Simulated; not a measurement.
Ca3Lu: the effect of target pressure

Ca3Lu:

```
CELL_PARAMETERS angstrom
5.36177 0.00000 0.00000
0.00000 5.36177 0.00000
0.00000 0.00000 5.36177
ATOMIC_POSITIONS crystal
Lu 0.50000 0.50000 0.50000
Ca 0.00000 0.00000 0.50000
Ca 0.00000 0.50000 0.00000
Ca 0.50000 0.00000 0.00000
```

The cell comes from a database or a generator and needn't be the stable form of this composition.

Alike in all runs:

* Program: an electronic-structure code
* Task: relaxation of cell and atoms
* Functional: PBE
* Potentials or basis: built-in PAW
* Cutoff: 420 eV (not typed: the program's choice for these potentials)
* k mesh: 5 × 5 × 5
* Occupations: fermi-dirac, width 0.05 eV
* Spin: no spin polarisation

Each run relaxes the cell or the atoms first.

```csv
target pressure,relaxed volume (Å³/atom)
0 GPa,38.54
2 GPa,35.53
5 GPa,32.32
10 GPa,28.44
20 GPa,23.99
30 GPa,?
```

Question: What does the run with target pressure 30 GPa give?

Answer: Relaxed volume 21.23 Å³/atom.

Worked out: In Murnaghan's law V^(-B') rises as a straight line in P. The other rows fit best with B' = 2.4, V0 = 38.51 Å³/atom and B0 = 23 GPa, which gives 21.23 Å³/atom at 30 GPa, against the run's 21.23.

Caveats: the plane-wave basis is chosen anew once the cell has moved, so the energies of steps on either side of that aren't comparable; the volume moved by over 15 % (some runs).

Timing: 6 timed runs behind this (PBE cell relaxation; inputs of 4 atoms) took 4.2 to 14 s of wall time each (median 8.2 s), on 2 threads of Arm Neoverse V2. Launch command: `dft run input.yaml --threads 2 --pin off --max-ram 5632MiB --backend cpu --events-out ev --progress --plain --runs-dir out`. The hosts were shared, and the program was a development build.
